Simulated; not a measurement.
**NbP2: rigid cleavage**

Aim: for NbP2, open the crystal across a (0 0 1) plane.

Computed with an electronic-structure code (DFT r2SCAN, scalar-relativistic, plane waves, PAW, unless a step's input says otherwise).

2 further runs of the same task are left out: 2 set aside as unsound or not needed.

## Step 1: The system as given

Symmetry: C2/m, No. 12, monoclinic system. The conventional cell has a = 8.872 Å, b = 3.294 Å, c = 7.558 Å, α = 90.00°, β = 119.06°, γ = 90.00°. Nb (site symmetry m) has 8 P at 2.58 to 2.63 Å in its first shell of neighbours. P (site symmetry m) is surrounded by 5 Nb at 2.61 to 2.63 Å. P (site symmetry m) has 1 P at 2.20 Å and 3 Nb at 2.58 Å in its first shell of neighbours.

As a file:

```cif
data_structure
_symmetry_space_group_name_H-M 'C2/m'
_symmetry_Int_Tables_number 12
_cell_length_a 8.8718
_cell_length_b 3.2943
_cell_length_c 7.5585
_cell_angle_alpha 90.000
_cell_angle_beta 119.056
_cell_angle_gamma 90.000
_cell_volume 193.10
loop_
_atom_site_label
_atom_site_type_symbol
_atom_site_symmetry_multiplicity
_atom_site_Wyckoff_symbol
_atom_site_fract_x
_atom_site_fract_y
_atom_site_fract_z
_atom_site_occupancy
Nb1 Nb 4 i 0.34016 0.50000 0.79926 1
P1 P 4 i 0.09683 0.50000 0.90123 1
P2 P 4 i 0.13323 0.00000 0.52639 1
```

It goes back to an entry of the Materials Project, which need not be the stable form.

It is built from the cell relaxed beforehand with the same method (16.09 Å³/atom).

## Step 2: Zero of the scan

Contents of input.yaml:

```yaml
crystal:
  lattice:
    - [0.0, 3.294265397, 0.0]
    - [-4.4359107376, 1.6471326985, -0.0015703582]
    - [1.5254253473, 0.0, 13.2149588933]
  atoms:
    - { symbol: Nb, position: [0.4405330227, 0.1189339546, 0.3996275634] }
    - { symbol: Nb, position: [0.9405330227, 0.1189339546, 0.8996275634] }
    - { symbol: Nb, position: [0.0594669773, 0.8810660454, 0.1003724366] }
    - { symbol: Nb, position: [0.5594669773, 0.8810660454, 0.6003724366] }
    - { symbol: P, position: [0.1462200206, 0.7075599589, 0.4506130456] }
    - { symbol: P, position: [0.6462200206, 0.7075599589, 0.9506130456] }
    - { symbol: P, position: [0.3537799794, 0.2924400411, 0.0493869544] }
    - { symbol: P, position: [0.8537799794, 0.2924400411, 0.5493869544] }
    - { symbol: P, position: [0.8700333264, 0.2599333472, 0.2631940503] }
    - { symbol: P, position: [0.3700333264, 0.2599333472, 0.7631940503] }
    - { symbol: P, position: [0.6299666736, 0.7400666528, 0.2368059497] }
    - { symbol: P, position: [0.1299666736, 0.7400666528, 0.7368059497] }
basis:
  ecutwfc: 500
kpoints:
  mp_grid: { grid: [15, 11, 4] }
hamiltonian:
  xc: r2scan
scf:
  occupations: { method: gaussian, width: 0.15 }
output:
  forces: true
  stress: true
  eigenvalues: true
```

Started as:

```sh
$ dft run input.yaml --threads 2 --pin off --max-ram 5120MiB --backend cpu --events-out ev --progress --plain --runs-dir out
```

Log, cut to the lines that bear on the results:

```text
Warning: crystal.symmetry: narrowed to the stabiliser of the k-point mesh — unitary ops 8 → 4; excluded 4 operations that carry a point of the 15×11×4 mesh (shift [0, 0, 0]) off the mesh (the run samples exactly the mesh kpoints.mp_grid names, as under crystal.symmetry.detect: false, and [...]
Warning: RAYON_NUM_THREADS=2 ignored (pool sized by the plan → 2); use --threads N
[...]
Pseudopotentials: kind: paw
Pseudopotential: Nb, paw, valence charge 13, recommended cutoff 500 eV (meta_gga), Nb.paw
Pseudopotential: P, paw, valence charge 5, recommended cutoff 500 eV (meta_gga), P.paw
Functional definition: r2SCAN
[...]
Crystal: 12 atoms, lattice volume = 193.103 Å³
Basis set: ecut = 500 eV, 4867 PW (Γ), exchange–correlation on 100×144×400 points (64 copies of the dense FFT grid, shifted against one another)
Bands: 58, of which v1, the nominal top of the filled ones, is band 46 counted from 1 (45 counted from 0)
Symmetry: 4 space group operations
k-points: 331 of 660
[...]
SCF iter   1: F=—  HF=-24336.912737 eV  |F-HF|=—  |Δ(HF+E_count)|=         —  Δρ=9.80e-3  dr2=1.65e-1  dr2_τ=1.28e-1  ethr=1.77e-3  ⟨swp⟩=6.4  Hψ=78531  notcnv=0
[...]
SCF iter   7: F=-24337.094370 eV  HF=-24337.094370 eV  |F-HF|=6.36e-9  |Δ(HF+E_count)|=   1.80e-7  Δρ=2.91e-6  dr2=3.13e-8  dr2_τ=8.39e-10  ethr=1.09e-10  ⟨swp⟩=11.2  Hψ=84121  notcnv=0
[...]
SCF converged after 7 iterations
Free energy (F): -24337.094370 eV
[...]
E sigma→0 (E₀):  -24337.091089 eV
Entropy (-TS):   -0.006562 eV (-0.547 meV/atom)
Fermi energy:    12.838700 eV
[...]
--- Forces (eV/Å), atoms counted from 1 ---
  atom   1  Nb     0.00253014     0.00017352    -0.00006929
  atom   2  Nb     0.00253014     0.00017352    -0.00006929
  atom   3  Nb    -0.00253014    -0.00017352     0.00006929
  atom   4  Nb    -0.00253014    -0.00017352     0.00006929
  atom   5  P     -0.00087884    -0.00018517    -0.00220908
  atom   6  P     -0.00087884    -0.00018517    -0.00220908
  atom   7  P      0.00087884     0.00018517     0.00220908
  atom   8  P      0.00087884     0.00018517     0.00220908
[...]
--- Stress (GPa, compression-positive) ---
       -0.000900      -0.000715       0.005826
       -0.000715      -0.004033      -0.000727
        0.005827      -0.000727       0.010263
  P = ⅓ Tr σ = 0.0018 GPa (0.018 kbar)
--- Band table (eV; the first three rows and the last of 331) ---
[...]
```

It took 1.8 min on 2 threads of Intel Xeon 6975P-C (Granite Rapids), shared host; peak memory 3 GiB.

The cell is repeated 2 times, 12 atoms in all. The reference gives a free energy of -24337.0944 eV, pressure 0.00 GPa, largest force 0.011 eV/Å and gap on the mesh none (metal).

## Step 3: The scan: rigid cleavage

The cut lies on the cell's a–b face, a (0 0 1) plane of area 14.61 Å², between layers 1.80 Å apart (Nb below, P above); the cell is 13.2 Å thick. Vector c is lengthened by d along the normal with the atoms' Cartesian places fixed: one unrelaxed cut per cell.

## Step 4: Point d = 1.00 Å

Contents of input.yaml:

```yaml
crystal:
  lattice:
    - [0.0, 3.294265397, 0.0]
    - [-4.4359107376, 1.6471326985, -0.0015703582]
    - [1.525071337, 0.0, 14.2149588306]
  atoms:
    - { symbol: Nb, position: [0.4433361492, 0.1133277016, 0.2147745193] }
    - { symbol: Nb, position: [0.9494027987, 0.1011944027, 0.6795989674] }
    - { symbol: Nb, position: [0.0707724508, 0.8584550983, 0.8662212172] }
    - { symbol: Nb, position: [0.5647058014, 0.8705883973, 0.4013967691] }
    - { symbol: P, position: [0.1496417691, 0.7007164617, 0.2621731165] }
    - { symbol: P, position: [0.6557084186, 0.6885831628, 0.7269975646] }
    - { symbol: P, position: [0.3644668309, 0.2710663382, 0.8188226199] }
    - { symbol: P, position: [0.8584001814, 0.2831996372, 0.3539981718] }
    - { symbol: P, position: [0.8711810643, 0.2576378714, 0.0879392544] }
    - { symbol: P, position: [0.3772477138, 0.2455045725, 0.5527637025] }
    - { symbol: P, position: [0.6307942368, 0.7384115264, 0.0634075859] }
    - { symbol: P, position: [0.1368608863, 0.7262782275, 0.5282320339] }
basis:
  ecutwfc: 500
kpoints:
  mp_grid: { grid: [15, 11, 4] }
hamiltonian:
  xc: r2scan
scf:
  occupations: { method: gaussian, width: 0.15 }
output:
  forces: true
  stress: true
  eigenvalues: true
```

Started as:

```sh
$ dft run input.yaml --threads 2 --pin off --max-ram 5120MiB --backend cpu --events-out ev --progress --plain --runs-dir out
```

Log, cut to the lines that bear on the results:

```text
Warning: crystal.symmetry: narrowed to the stabiliser of the k-point mesh — unitary ops 2 → 1; excluded 1 operation that carries a point of the 15×11×4 mesh (shift [0, 0, 0]) off the mesh (the run samples exactly the mesh kpoints.mp_grid names, as under crystal.symmetry.detect: false, and [...]
Warning: RAYON_NUM_THREADS=2 ignored (pool sized by the plan → 2); use --threads N
[...]
[... 4 set-up lines as earlier in the session ...]
[...]
Crystal: 12 atoms, lattice volume = 207.716 Å³
Basis set: ecut = 500 eV, 5257 PW (Γ), exchange–correlation on 100×144×432 points (64 copies of the dense FFT grid, shifted against one another)
Bands: 58, of which v1, the nominal top of the filled ones, is band 46 counted from 1 (45 counted from 0)
Symmetry: 1 space group operations
k-points: 331 of 660 (time reversal used)
[...]
SCF iter  11: F=-24334.613430 eV  HF=-24334.613431 eV  |F-HF|=6.44e-8  |Δ(HF+E_count)|=   4.61e-9  Δρ=2.26e-6  dr2=7.17e-8  dr2_τ=3.57e-9  ethr=1.09e-10  ⟨swp⟩=11.4  Hψ=75782  notcnv=0
[...]
SCF converged after 11 iterations
Free energy (F): -24334.613430 eV
[...]
E sigma→0 (E₀):  -24334.606000 eV
Entropy (-TS):   -0.014862 eV (-1.238 meV/atom)
Fermi energy:    11.710509 eV
[...]
--- Forces (eV/Å), atoms counted from 1 ---
  atom   1  Nb     0.02829601     0.00024194    -0.44713035
  atom   2  Nb     0.12467087     0.00010857     0.40447486
  atom   3  Nb    -0.13111401    -0.00018324     1.61968926
  atom   4  Nb    -0.12069551    -0.00029533     0.01059143
  atom   5  P      0.03444083    -0.00032602    -0.00236716
  atom   6  P     -0.15422581    -0.00012743     0.50588376
  atom   7  P      0.37816558     0.00013062     0.22566069
  atom   8  P      0.03065146     0.00041745     0.08268268
[...]
--- Stress (GPa, compression-positive) ---
       -2.869271      -0.001085      -0.154194
       -0.001085      -1.607881      -0.000671
       -0.154193      -0.000671      -7.739933
  P = ⅓ Tr σ = -4.0724 GPa (-40.724 kbar)
--- Band table (eV; the first three rows and the last of 331) ---
[...]
```

Wall time 3.1 min (2 threads of Intel Xeon 6975P-C (Granite Rapids), shared host); peak memory 3.3 GiB.

## Step 5: d = 3.00 Å

Contents of input.yaml:

```yaml
crystal:
  lattice:
    - [0.0, 3.294265397, 0.0]
    - [-4.4359107376, 1.6471326985, -0.0015703582]
    - [1.5243633164, 0.0, 16.2149587053]
  atoms:
    - { symbol: Nb, position: [0.4479051304, 0.1041897393, 0.1882827243] }
    - { symbol: Nb, position: [0.9638601696, 0.0722796609, 0.5957724661] }
    - { symbol: Nb, position: [0.0891999088, 0.8216001824, 0.7593754192] }
    - { symbol: Nb, position: [0.5732448696, 0.8535102608, 0.3518856774] }
    - { symbol: P, position: [0.1552190789, 0.6895618421, 0.2298348463] }
    - { symbol: P, position: [0.6711741181, 0.6576517637, 0.6373245881] }
    - { symbol: P, position: [0.3818859602, 0.2362280796, 0.7178232973] }
    - { symbol: P, position: [0.865930921, 0.268138158, 0.3103335555] }
    - { symbol: P, position: [0.87305183, 0.2538963401, 0.0770922103] }
    - { symbol: P, position: [0.3890068692, 0.2219862617, 0.4845819521] }
    - { symbol: P, position: [0.6321431308, 0.7357137384, 0.0555864497] }
    - { symbol: P, position: [0.14809817, 0.70380366, 0.4630761915] }
basis:
  ecutwfc: 500
kpoints:
  mp_grid: { grid: [15, 11, 4] }
hamiltonian:
  xc: r2scan
scf:
  occupations: { method: gaussian, width: 0.15 }
output:
  forces: true
  stress: true
  eigenvalues: true
```

Started as:

```sh
$ dft run input.yaml --threads 2 --pin off --max-ram 5120MiB --backend cpu --events-out ev --progress --plain --runs-dir out
```

Log, cut to the lines that bear on the results:

```text
Warning: crystal.symmetry: narrowed to the stabiliser of the k-point mesh — unitary ops 2 → 1; excluded 1 operation that carries a point of the 15×11×4 mesh (shift [0, 0, 0]) off the mesh (the run samples exactly the mesh kpoints.mp_grid names, as under crystal.symmetry.detect: false, and [...]
Warning: RAYON_NUM_THREADS=2 ignored (pool sized by the plan → 2); use --threads N
[...]
[... 4 set-up lines as earlier in the session ...]
[...]
Crystal: 12 atoms, lattice volume = 236.942 Å³
Basis set: ecut = 500 eV, 5985 PW (Γ), exchange–correlation on 100×144×480 points (64 copies of the dense FFT grid, shifted against one another)
Bands: 58, of which v1, the nominal top of the filled ones, is band 46 counted from 1 (45 counted from 0)
[... 1 set-up line as earlier in the session ...]
k-points: 331 of 660 (time reversal used)
[...]
SCF iter  11: F=-24332.466192 eV  HF=-24332.466192 eV  |F-HF|=5.75e-10  |Δ(HF+E_count)|=   1.14e-8  Δρ=1.85e-6  dr2=1.52e-8  dr2_τ=1.20e-9  ethr=1.09e-10  ⟨swp⟩=5.1  Hψ=67624  notcnv=0
[...]
SCF converged after 11 iterations
Free energy (F): -24332.466192 eV
[...]
E sigma→0 (E₀):  -24332.433471 eV
Entropy (-TS):   -0.065441 eV (-5.453 meV/atom)
Fermi energy:    9.690965 eV
[...]
--- Forces (eV/Å), atoms counted from 1 ---
  atom   1  Nb    -0.13096987    -0.00057458    -0.30627193
  atom   2  Nb     0.11525681     0.00021486     0.56606483
  atom   3  Nb    -0.08186628     0.00092147    -1.34942213
  atom   4  Nb    -0.02667467    -0.00178961     0.12410753
  atom   5  P      0.11120092    -0.00025182     0.15493161
  atom   6  P     -0.18187915    -0.00045782     0.67392870
  atom   7  P      0.22770834    -0.00057892     0.43108998
  atom   8  P     -0.07741121     0.00111245     0.04082592
[...]
--- Stress (GPa, compression-positive) ---
       -4.361925      -0.005223       0.171905
       -0.005223      -1.614791      -0.001489
        0.171905      -0.001489      -1.928099
  P = ⅓ Tr σ = -2.6349 GPa (-26.349 kbar)
--- Band table (eV; the first three rows and the last of 331) ---
[...]
```

It took 3.9 min on 2 threads of Intel Xeon 6975P-C (Granite Rapids), shared host; peak memory 3.7 GiB.

## Step 6: At d = 0.50 Å

Contents of input.yaml:

```yaml
crystal:
  lattice:
    - [0.0, 3.294265397, 0.0]
    - [-4.4359107376, 1.6471326985, -0.0015703582]
    - [1.5252483421, 0.0, 13.714958862]
  atoms:
    - { symbol: Nb, position: [0.4419856841, 0.1160286318, 0.2226047648] }
    - { symbol: Nb, position: [0.9451295978, 0.1097408045, 0.704375774] }
    - { symbol: Nb, position: [0.0653258014, 0.8693483971, 0.8978018943] }
    - { symbol: Nb, position: [0.5621818878, 0.8756362244, 0.4160308851] }
    - { symbol: P, position: [0.1479932699, 0.7040134603, 0.2717314192] }
    - { symbol: P, position: [0.6511371835, 0.697725633, 0.7535024284] }
    - { symbol: P, position: [0.3593182157, 0.2813635686, 0.8486752399] }
    - { symbol: P, position: [0.856174302, 0.2876513959, 0.3669042306] }
    - { symbol: P, position: [0.8706281174, 0.2587437651, 0.0911453422] }
    - { symbol: P, position: [0.3737720311, 0.2524559378, 0.5729163514] }
    - { symbol: P, position: [0.6303955408, 0.7392089183, 0.0657192984] }
    - { symbol: P, position: [0.1335394545, 0.7329210911, 0.5474903077] }
basis:
  ecutwfc: 500
kpoints:
  mp_grid: { grid: [15, 11, 4] }
hamiltonian:
  xc: r2scan
scf:
  occupations: { method: gaussian, width: 0.15 }
output:
  forces: true
  stress: true
  eigenvalues: true
```

Started as:

```sh
$ dft run input.yaml --threads 2 --pin off --max-ram 5120MiB --backend cpu --events-out ev --progress --plain --runs-dir out
```

Log, cut to the lines that bear on the results:

```text
Warning: crystal.symmetry: narrowed to the stabiliser of the k-point mesh — unitary ops 2 → 1; excluded 1 operation that carries a point of the 15×11×4 mesh (shift [0, 0, 0]) off the mesh (the run samples exactly the mesh kpoints.mp_grid names, as under crystal.symmetry.detect: false, and [...]
Warning: RAYON_NUM_THREADS=2 ignored (pool sized by the plan → 2); use --threads N
[...]
[... 4 set-up lines as earlier in the session ...]
[...]
Crystal: 12 atoms, lattice volume = 200.410 Å³
Basis set: ecut = 500 eV, 5043 PW (Γ), exchange–correlation on 100×144×432 points (64 copies of the dense FFT grid, shifted against one another)
Bands: 58, of which v1, the nominal top of the filled ones, is band 46 counted from 1 (45 counted from 0)
[... 1 set-up line as earlier in the session ...]
k-points: 331 of 660 (time reversal used)
[...]
SCF iter  10: F=-24336.107390 eV  HF=-24336.107391 eV  |F-HF|=2.71e-8  |Δ(HF+E_count)|=   4.14e-9  Δρ=2.04e-6  dr2=3.20e-8  dr2_τ=2.67e-9  ethr=1.09e-10  ⟨swp⟩=11.1  Hψ=78221  notcnv=0
[...]
SCF converged after 10 iterations
Free energy (F): -24336.107390 eV
[...]
E sigma→0 (E₀):  -24336.104267 eV
Entropy (-TS):   -0.006248 eV (-0.521 meV/atom)
Fermi energy:    12.289447 eV
[...]
--- Forces (eV/Å), atoms counted from 1 ---
  atom   1  Nb     0.07350537     0.00024646    -0.33189190
  atom   2  Nb     0.08210556     0.00007178     0.24833825
  atom   3  Nb    -0.07846630    -0.00010846     2.33773819
  atom   4  Nb    -0.09636770    -0.00018210    -0.00407930
  atom   5  P     -0.00438325    -0.00021679    -0.01182848
  atom   6  P     -0.09116530    -0.00011420     0.32836141
  atom   7  P      0.22396277     0.00013424     0.16013504
  atom   8  P      0.04032192     0.00022829     0.05996621
[...]
--- Stress (GPa, compression-positive) ---
       -2.014785      -0.001069       0.007068
       -0.001069      -1.459414      -0.000998
        0.007069      -0.000998      -7.247795
  P = ⅓ Tr σ = -3.5740 GPa (-35.740 kbar)
--- Band table (eV; the first three rows and the last of 331) ---
[...]
```

Wall time 2.8 min (2 threads of Intel Xeon 6975P-C (Granite Rapids), shared host); peak memory 3.2 GiB.

## Step 7: Results of the scan

Collected from the runs (energy zero: the undisturbed cell):

| d (Å) | energy (J/m²) | traction (GPa) | gap on the mesh (eV) |
| --- | --- | --- | --- |
| 0.00 | 0.00 | 0.0 | 0.00 |
| 0.50 | 1.08 | 33.2 | 0.10 |
| 1.00 | 2.72 | 29.3 | 0.00 |
| 3.00 | 5.07 | 2.6 | 0.00 |

## Step 8: What came out

| quantity | value |
| --- | --- |
| energy at d = 3.00 Å | 5.07 J/m² |
| largest traction sampled | 33.2 GPa at d = 0.50 Å |

In words: At the widest gap sampled, 3.00 Å, the traction is still 2.6 GPa, so 5.07 J/m² is not yet the full work of separation. The traction peaks at 33.2 GPa near 0.50 Å, an estimate of the ideal strength of rigid blocks on this coarse sampling. A gap opens on the mesh, up to 0.10 eV.
